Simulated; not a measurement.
# CSO: lattice vibrations and screening, part 4 of 4

Aim: for CSO, relax the cell, relax to small forces and stress and compute the phonons at Γ and, if it has a gap, its response to an electric field.

DFT r2SCAN+D3(BJ), scalar-relativistic, plane waves, PAW.

## (6) Phonons at the zone centre

Input file input.yaml:

```yaml
crystal:
  lattice:
    - [3.0414985457, 1.7560100041, 1.9492276042]
    - [-3.0414985457, 1.7560100041, 1.9492276042]
    - [0.0, -3.5120200081, 1.9492276043]
  atoms:
    - { symbol: C, position: [0.7993914843, 0.7993914843, 0.7993914843] }
    - { symbol: S, position: [0.5331762665, 0.5331762665, 0.5331762665] }
    - { symbol: O, position: [0.9976322493, 0.9976322493, 0.9976322493] }
basis:
  ecutwfc: 500
kpoints:
  mp_grid: { grid: [6, 6, 6] }
hamiltonian:
  xc: r2scan
  dispersion: d3bj
scf:
  occupations: { method: fixed }
output:
  eigenvalues: true
phonons:
  method: dfpt
  dielectric: true
  rigid_motions: translations
  eigenvectors: true
```

The run is started by

```console
$ dft run input.yaml --threads 4 --pin off --max-ram 10240MiB --backend cpu --events-out ev --progress --plain --runs-dir out
```

What it wrote:

```text
Warning: the engine holds no damping parameters fitted to this dispersion correction and functional, so the run takes those fitted to r2scan beside the three-body term, which d3bj leaves out (hamiltonian.dispersion, under Limitations)
Warning: RAYON_NUM_THREADS=4 ignored (pool sized by the plan → 4); use --threads N
Engine: dft, x86_64-unknown-linux-gnu
Pseudopotentials: kind: paw
Pseudopotential: C, paw, valence charge 4, recommended cutoff 500 eV (meta_gga), C.paw
Pseudopotential: S, paw, valence charge 6, recommended cutoff 500 eV (meta_gga), S.paw
Pseudopotential: O, paw, valence charge 6, recommended cutoff 500 eV (meta_gga), O.paw
Functional definition: r2SCAN
  parameter k0 = 0.174
  parameter k1 = 0.065
  parameter a1 = 4.9479
  exchange = r2scan_x(k0 = k0, k1 = k1, a1 = a1)
  correlation = r2scan_c
Crystal: 3 atoms, lattice volume = 62.464 Å³
Basis set: ecut = 500 eV, 1621 PW (Γ), exchange–correlation on 150×150×150 points (125 copies of the dense FFT grid, shifted against one another)
Bands: 12, of which v1, the nominal top of the filled ones, is band 8 counted from 1 (7 counted from 0)
Symmetry: 6 space group operations
k-points: 68 of 216 (irreducible under 2 space group operations, time reversal used)
Non-local potential: C, projectors of the file, l = 0: 2, l = 1: 2, l = 2: 1
Non-local potential: S, projectors of the file, l = 0: 2, l = 1: 2, l = 2: 2
Non-local potential: O, projectors of the file, l = 0: 2, l = 1: 2, l = 2: 1
PAW form: soft (Blöchl's): semilocal exchange-correlation on the pseudo side does not see the compensation charge
PAW frozen core: C, regenerated for the run's functional (the file was generated under x = pbe(κ = 0.804, μ = 0.2195149727645171), c = pbe(β = 0.06672455060314922))
PAW frozen core: S, regenerated for the run's functional (the file was generated under x = pbe(κ = 0.804, μ = 0.2195149727645171), c = pbe(β = 0.06672455060314922))
PAW frozen core: O, regenerated for the run's functional (the file was generated under x = pbe(κ = 0.804, μ = 0.2195149727645171), c = pbe(β = 0.06672455060314922))
PAW one-centre angular grid: C, 302 points (default); XC on 239 of its mesh's 2573 points in the sphere
PAW one-centre angular grid: S, 302 points (default); XC on 160 Gauss nodes
PAW one-centre angular grid: O, 302 points (default); XC on 160 Gauss nodes
Initial density: superposition of atomic densities (neutral atoms: chi_scale 0, normalization atom), corrected by the library's trained network
Initial wavefunctions: pseudopotential atomic-orbital guess
Functional: x = r2scan, c = r2scan; τ floored in thin density (d = 2e-4 eV/Å³)
SCF iter   1: F=—  HF=-1725.246139 eV  |F-HF|=—  |Δ(HF+E_count)|=         —  Δρ=1.01e-2  dr2=8.81e-2  dr2_τ=3.30e-1  ethr=1.77e-3  ⟨swp⟩=5.0  Hψ=4760  notcnv=0  defer=136
preconditioner: auto → none  [insulator: Δε(μ)=5.178 eV  Ē_g=12.376 eV  n_scr=12 (ndim 8)  ℏωp=17.6 eV  f_vac=0.087  ε∞_Penn≈3.0]
SCF iter   2: F=—  HF=-1725.250910 eV  |F-HF|=—  |Δ(HF+E_count)|=   4.77e-3  Δρ=6.21e-3  dr2=2.92e-2  dr2_τ=6.28e-3  ethr=5.51e-4  ⟨swp⟩=2.8  Hψ=2034  notcnv=0  defer=136
SCF iter   3: F=—  HF=-1725.242927 eV  |F-HF|=—  |Δ(HF+E_count)|=   7.98e-3  Δρ=2.17e-3  dr2=1.21e-3  dr2_τ=9.69e-5  ethr=1.83e-4  ⟨swp⟩=2.0  Hψ=1359  notcnv=0  defer=136
SCF iter   4: F=—  HF=-1725.241386 eV  |F-HF|=—  |Δ(HF+E_count)|=   1.54e-3  Δρ=6.52e-4  dr2=2.07e-4  dr2_τ=2.33e-5  ethr=7.58e-6  ⟨swp⟩=2.9  Hψ=1484  notcnv=0  defer=136
SCF iter   5: F=—  HF=-1725.241328 eV  |F-HF|=—  |Δ(HF+E_count)|=   5.81e-5  Δρ=3.79e-4  dr2=8.52e-5  dr2_τ=1.13e-5  ethr=1.30e-6  ⟨swp⟩=2.0  Hψ=1496  notcnv=0  defer=136
SCF iter   6: F=—  HF=-1725.241307 eV  |F-HF|=—  |Δ(HF+E_count)|=   2.08e-5  Δρ=1.29e-4  dr2=8.55e-6  dr2_τ=3.39e-7  ethr=5.32e-7  ⟨swp⟩=1.5  Hψ=1018  notcnv=0  defer=13
SCF iter   7: F=—  HF=-1725.241305 eV  |F-HF|=—  |Δ(HF+E_count)|=   2.31e-6  Δρ=3.09e-5  dr2=4.57e-7  dr2_τ=1.69e-8  ethr=5.34e-8  ⟨swp⟩=2.0  Hψ=1226  notcnv=0
SCF iter   8: F=—  HF=-1725.241305 eV  |F-HF|=—  |Δ(HF+E_count)|=   5.24e-7  Δρ=3.87e-6  dr2=6.42e-9  dr2_τ=4.68e-10  ethr=2.86e-9  ⟨swp⟩=2.5  Hψ=1299  notcnv=0
SCF iter   9: F=-1725.241305 eV  HF=-1725.241305 eV  |F-HF|=3.98e-11  |Δ(HF+E_count)|=   1.72e-9  Δρ=4.14e-7  dr2=3.58e-11  dr2_τ=5.83e-12  ethr=1.00e-12  ⟨swp⟩=7.7  Hψ=6311  notcnv=0
SCF 1 converged in 9 iterations: F = -1725.241305 eV  dr2 = 3.58e-11
NSCF: frozen V_eff on 2 k-points
DFPT response loops at Γ: preconditioner auto → none (the input reference at scf.mixing.eps_inf says where Resta's filter doesn't serve); β = 0.50; Broyden in place of MSR1
SCF converged after 9 iterations
Free energy (F): -1725.241305 eV
Harris-Foulkes:  -1725.241305 eV  (|F-HF|=3.98e-11)
Internal energy: -1725.241305 eV  (E = F + TS)
E sigma→0 (E₀):  -1725.241305 eV
Fermi energy:    -0.720094 eV
--- Per-component energies (eV) ---
  E_band       = -129.168784
  E_kinetic    = 365.944772
  E_local      = -940.026009  (includes V_loc(G=0)·N_el)
  E_nonlocal   = 104.572778
  E_hartree    = 316.934733
  E_xc         = -207.846303
  E_vxc        = -260.898194  (∫ρ·V_xc dr)
  E_paw        = -870.382638  (= ΣΔE_a)
  E_vpaw       = -48.806900  (= ΣTr[D̂ρ^β])
  E_aug_tail   = 0.001012  (compensation charges beyond the density's cutoff)
  E_vtau       = 16.174334  (kinetic-family band-sum trace: ∫τ·v_τ [+ j·A + Jᵃ·Aᵃ] dr)
  E_ewald      = -494.104555
  E_disp       = -0.168613  (pairwise vdW)
  E_core_change = -0.166481  (= ΣΔE_core)
  E_smearing   = -0.000000  (= −TS)
  E_closure    = -0.000000  (closes the sum)
  Σ components = -1725.241305   (vs F -1725.241305, Δ=0.00e0)
--- Band table (eV; the first three rows and the last of 68) ---
  k-point 0: bands = ["-23.4715", "-14.9653", "-7.8445", "-5.2060", "-5.2060", "-4.9786", "-0.9629", "-0.9629", "4.4163", "4.4163", "5.6962", "8.6545"]
  k-point 1: bands = ["-23.4669", "-14.9600", "-7.7425", "-5.3792", "-5.2114", "-5.0742", "-1.0914", "-0.9039", "4.4496", "4.6083", "6.2503", "8.6157"]
  k-point 2: bands = ["-23.4578", "-14.9492", "-7.4828", "-5.7992", "-5.2315", "-5.2218", "-1.3234", "-0.7826", "4.5144", "5.0668", "7.4508", "8.5734"]
  k-point 67: bands = ["-23.4274", "-14.7951", "-7.4472", "-5.7413", "-5.7413", "-5.6406", "-1.5300", "-1.5300", "5.5871", "5.5871", "7.1732", "9.8575"]
--- Phonons (Γ-DFPT): 6 representative perturbations + reference, on 68 of 216 k-points (Σ response iterations 41) ---
  k mesh reduced under 2 symmetry operations, with k and −k counted as one. Each operation leaves every solved perturbation unchanged. A smaller set is not considered because the functional reads the kinetic-energy density
  ASR residual: 6.606e-4 → 0.000e0 eV/Å²; symmetrization residual: 3.644e-6 eV/Å²
  pairwise dispersion correction: d3bj (s6 = 1.0, s8 = 0.78981345, a1 = 0.49484001, a2_bohr = 5.73083694), with the weights of each atom's references fixed at the reference crystal's, and the forces and stress that the weights' published response gives there kept as a pressure on the atom's counted neighbours (hamiltonian.dispersion)
  ASR residual per site (eV/Å²): 6.61e-4 2.27e-4 5.40e-4
  Γ frequencies (cm⁻¹): 0.00 0.00 0.00 103.07 103.07 522.95 522.95 891.20 2051.66
  ε∞ (high-frequency dielectric tensor):
        2.088327     0.000000     0.000000
        0.000000     2.088327     0.000000
        0.000000     0.000000     3.244734
  ε⁰ (static dielectric tensor: ions relaxed, cell fixed):
        2.225211    -0.000000     0.000000
       -0.000000     2.225211     0.000000
        0.000000     0.000000     3.532145
  ε⁰ − ε∞ (ionic part):
        0.136885    -0.000000     0.000000
       -0.000000     0.136885     0.000000
        0.000000     0.000000     0.287411
  softest optical mode at Γ: 103.07 cm⁻¹; the repairs (sum rule, projections) moved no ω² at Γ by more than (3.96 cm⁻¹)²
  Born effective charges Z* (e; rows j = field, columns β = displacement):
    site 0:
         0.18995    0.00000    0.00000
         0.00000    0.18995    0.00000
         0.00000    0.00000    3.58954
    site 1:
         0.05143   -0.00000    0.00000
         0.00000    0.05143   -0.00000
         0.00000   -0.00000   -1.06917
    site 2:
        -0.24137    0.00000    0.00000
         0.00000   -0.24137   -0.00000
         0.00000   -0.00000   -2.52038
  Z* charge neutrality: 2.485e-5 e pre-enforcement
  k-mesh period / interband length: 24.1 Å / 1.11 Å = 21.67 at k = (0.0000, 0.0000, 0.0000), direct gap 5.379 eV — 14 or more, which is no proof of convergence
  optical modes at Γ without the LO–TO term, one row a degenerate level:
      ω (cm⁻¹)  modes    IR ((D/Å)²/amu)
        103.07      2             0.0761
        522.95      2             0.2344
        891.20      1             0.1625
       2051.66      1            34.5694
  optical modes at Γ + LO–TO along q̂ = [1.0000, 0.0000, 0.0000]:
      ω (cm⁻¹)  modes    IR ((D/Å)²/amu)
        103.07      1             0.0380
        106.03      1             0.0375
        522.95      1             0.1172
        524.79      1             0.1177
        891.20      1             0.1625
       2051.66      1            34.5694
  optical modes at Γ + LO–TO along q̂ = [0.0000, 1.0000, 0.0000]:
      ω (cm⁻¹)  modes    IR ((D/Å)²/amu)
        103.07      1             0.0380
        106.03      1             0.0375
        522.95      1             0.1172
        524.79      1             0.1177
        891.20      1             0.1625
       2051.66      1            34.5694
  optical modes at Γ + LO–TO along q̂ = [0.0000, 0.0000, 1.0000]:
      ω (cm⁻¹)  modes    IR ((D/Å)²/amu)
        103.07      2             0.0761
        522.95      2             0.2344
        892.06      1             0.1327
       2138.51      1            34.5992
```

Run time: 96 s. Hardware: 4 threads of Intel Xeon at 2.50GHz (Skylake/Cascade Lake), shared host; peak memory 1.2 GiB.

Optical levels at the zone centre, without the three acoustic modes and without the macroscopic field of LO modes (i: imaginary):

```
cm⁻¹    THz  modes  IR intensity ((D/Å)²/amu)
 103   3.09      2                       0.08
 523  15.68      2                       0.23
 891  26.72      1                       0.16
2052  61.51      1                      34.57
```

Displacements in the lowest optical mode (103 cm⁻¹), eigenvector over the root of the mass, scaled so that the longest move is 1. It is one member of a degenerate level, so its direction within the level is arbitrary.

```
atom     x      y     z
  C1  0.00  -0.29  0.00
  S2  0.00   0.61  0.00
  O3  0.01  -1.00  0.00
```

Displacements in the highest mode (2052 cm⁻¹), eigenvector over the root of the mass, scaled so that the longest move is 1.

```
atom     x     y      z
  C1  0.00  0.00  -1.00
  S2  0.00  0.00   0.08
  O3  0.00  0.00   0.59
```

Born effective charges (e), diagonal parts, one row a distinct site:

```
atom   Z*xx   Z*yy   Z*zz   mean
  C1   0.19   0.19   3.59   1.32
  S2   0.05   0.05  -1.07  -0.32
  O3  -0.24  -0.24  -2.52  -1.00
```

Each polar mode adds Δε = (4.92064×10⁷/V)·S/ν² along z (S its oscillator strength in e²/amu, ν in cm⁻¹, V = 62.46 Å³):

```
ν (cm⁻¹)    S_zz    Δε
   891.2  0.0070  0.01
  2051.7  1.4984  0.28
```

The sum is 0.29; with ε∞,zz = 3.24 that makes 3.53, and the run's static tensor has 3.53.

For a wave vector along z the longitudinal modes lie at 892, 2139 cm⁻¹. The Lyddane–Sachs–Teller product Π(ν_LO/ν_TO)² = 1.09 matches ε0/ε∞ = 1.09.

## (7) Outcome

What follows sums up all 4 parts. Changes of volume or cell count from the first structure of part 1.

| quantity | value |
| --- | --- |
| relaxed cell (conventional) | a = 6.083 Å, b = 6.083 Å, c = 5.848 Å, α = 90.00°, β = 90.00°, γ = 120.00° |
| space group (0.01 Å) | R3m (No. 160) |
| volume | 20.82 Å³/atom |
| optical modes at Γ (without the LO field) | 103 to 2052 cm⁻¹ |
| ε∞, principal values | 2.09, 2.09, 3.24 |
| ε0 with the ions free | 2.2, 2.2, 3.5 |
| mean Born charges | C +1.32, S -0.32, O -1.00 e |
| LO modes for q along z | 892, 2139 cm⁻¹ |

The relaxed volume is 17.9 % smaller than at the start. No zone-centre mode is imaginary. That tests stability at Γ alone. 
